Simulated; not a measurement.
# Molecular dynamics of Li2Ti2O5

input.yaml

```yaml
accuracy: low
crystal:
  lattice:
    - [2.7569725556, -7.347487691, 0.1771046878]
    - [3.1570924228, 7.5038159603, 0.0104217818]
    - [0.1592650793, -0.0553090822, 5.0310667212]
  atoms:
    - { symbol: Li, position: [0.28212311, 0.41215841, 0.63685577] }
    - { symbol: Li, position: [0.42982091, 0.30726234, 0.18484748] }
    - { symbol: Li, position: [0.72734852, 0.6343517, 0.67419909] }
    - { symbol: Li, position: [0.53785103, 0.68320425, 0.1306249] }
    - { symbol: Ti, position: [0.28669951, 0.00534081, 0.65386527] }
    - { symbol: Ti, position: [-0.02355385, 0.2660386, 0.13484918] }
    - { symbol: Ti, position: [0.97336105, 0.69914795, 0.14930313] }
    - { symbol: Ti, position: [0.68283059, 0.96911219, 0.6292472] }
    - { symbol: O, position: [0.48236165, -0.02719673, 0.50126491] }
    - { symbol: O, position: [0.24105873, 0.35205669, 0.03400422] }
    - { symbol: O, position: [0.40895327, 0.27334304, 0.55738202] }
    - { symbol: O, position: [0.70263794, -0.01193031, 1.00298591] }
    - { symbol: O, position: [0.00851761, 0.74801866, 0.49050323] }
    - { symbol: O, position: [0.99321407, 0.23703411, 0.49977372] }
    - { symbol: O, position: [0.25209509, 0.98602214, 1.00148426] }
    - { symbol: O, position: [0.72027332, 0.61749085, 0.02793913] }
    - { symbol: O, position: [0.58286494, 0.70599322, 0.53466324] }
    - { symbol: O, position: [0.04916218, 0.53679238, 0.07854754] }
basis:
  ecutwfc: 420.0
kpoints:
  mp_grid: { grid: [2, 2, 2] }
hamiltonian:
  xc: pbe
scf:
  occupations: { method: fermi_dirac, width: 0.05 }
  lower_state_search: "off"
md:
  timestep: 1
  n_steps: 150
  ensemble: nvt_langevin
  temperature: 1120.0
  initial_velocities: maxwell_boltzmann
  seed: 768169
  friction: 0.01
```

Run as:

```bash
$ dft run input.yaml --threads 1 --pin off --max-ram 3072MiB --backend cpu --events-out ev --progress --plain --runs-dir out
```

It goes on from the last frame of an earlier run, with new velocities.

Output, in part (step lines):

```
md step     0: t =     0.00 fs  T =  1057.8 K  F+E_penalty+E_count = -16514.23117532 eV  E_kin = 2.461110 eV  (11 SCF iters)
md step     1: t =     1.00 fs  T =  1030.6 K  F+E_penalty+E_count = -16514.17443984 eV  E_kin = 2.397938 eV  (11 SCF iters)
md step     2: t =     2.00 fs  T =  1032.3 K  F+E_penalty+E_count = -16514.06949266 eV  E_kin = 2.401790 eV  (11 SCF iters)
md step     3: t =     3.00 fs  T =   947.8 K  F+E_penalty+E_count = -16513.92840623 eV  E_kin = 2.205323 eV  (10 SCF iters)
md step     4: t =     4.00 fs  T =   925.8 K  F+E_penalty+E_count = -16513.77789277 eV  E_kin = 2.154026 eV  (10 SCF iters)
md step     5: t =     5.00 fs  T =   871.2 K  F+E_penalty+E_count = -16513.63643984 eV  E_kin = 2.026979 eV  (8 SCF iters)
md step     6: t =     6.00 fs  T =   868.5 K  F+E_penalty+E_count = -16513.51768915 eV  E_kin = 2.020711 eV  (7 SCF iters)
md step     7: t =     7.00 fs  T =   832.1 K  F+E_penalty+E_count = -16513.43135470 eV  E_kin = 1.936047 eV  (7 SCF iters)
[... lines left out ...]
md step   149: t =   149.00 fs  T =  1103.9 K  F+E_penalty+E_count = -16513.47790398 eV  E_kin = 2.568393 eV  (8 SCF iters)
md step   150: t =   150.00 fs  T =  1116.3 K  F+E_penalty+E_count = -16513.50338840 eV  E_kin = 2.597376 eV  (10 SCF iters)
```

The steps, from the saved trajectory:

| time (fs) | T (K) | potential energy less start (eV) |
| --- | --- | --- |
| 0.0 | 1058 | 0.000 |
| 5.0 | 871 | 0.595 |
| 10.0 | 823 | 0.831 |
| 15.0 | 789 | 0.625 |
| 20.0 | 768 | 0.543 |
| 25.0 | 893 | 0.448 |
| 30.0 | 1054 | 0.426 |
| 35.0 | 1005 | 0.533 |
| 40.0 | 989 | 0.643 |
| 45.0 | 933 | 0.782 |
| 50.0 | 998 | 0.863 |
| 55.0 | 892 | 1.094 |
| 60.0 | 934 | 1.021 |
| 65.0 | 1069 | 0.621 |
| 70.0 | 1207 | 0.326 |
| 75.0 | 1171 | 0.511 |
| 80.0 | 1017 | 0.836 |
| 85.0 | 949 | 1.336 |
| 90.0 | 760 | 1.526 |
| 95.0 | 932 | 1.192 |
| 100.0 | 1211 | 0.794 |
| 105.0 | 1217 | 0.574 |
| 110.0 | 1152 | 0.684 |
| 115.0 | 1192 | 0.775 |
| 120.0 | 1026 | 0.772 |
| 125.0 | 913 | 1.014 |
| 130.0 | 744 | 1.306 |
| 135.0 | 918 | 1.061 |
| 140.0 | 1002 | 0.763 |
| 145.0 | 1098 | 0.735 |
| 150.0 | 1116 | 0.728 |

The run went to its last step. A run of 0.15 ps of so small a system gives no equilibrium averages. Limits of this set-up: coarse k mesh, low accuracy level.

Mean squared displacements from the first frame to the last, about the centre of mass: Li 0.19 Å², Ti 0.10 Å², O 0.10 Å².

Last frame:

```xyz
18
Lattice="2.7570 -7.3475 0.1771 3.1571 7.5038 0.0104 0.1593 -0.0553 5.0311" Properties=species:S:1:pos:R:3
Li 2.492 1.112 3.480
Li 2.157 -0.570 0.666
Li 4.034 -0.650 3.450
Li 4.117 1.215 1.223
Ti 1.178 -1.901 3.241
Ti 1.124 2.595 1.165
Ti 5.075 -1.676 0.845
Ti 5.145 2.425 3.795
O 1.266 -3.630 2.967
O 2.119 1.271 0.481
O 2.293 -0.729 2.732
O 2.388 -5.122 5.574
O 2.680 5.921 2.493
O 3.779 -5.145 3.024
O 4.330 5.809 5.060
O 4.103 -0.467 0.264
O 4.268 1.045 3.337
O 1.587 4.032 0.440
```

Run time: 17 min on 1 thread of Intel(R) Xeon(R) Platinum 8375C CPU @ 2.90GHz (Ice Lake) (shared host), peak memory 0.73 GiB.
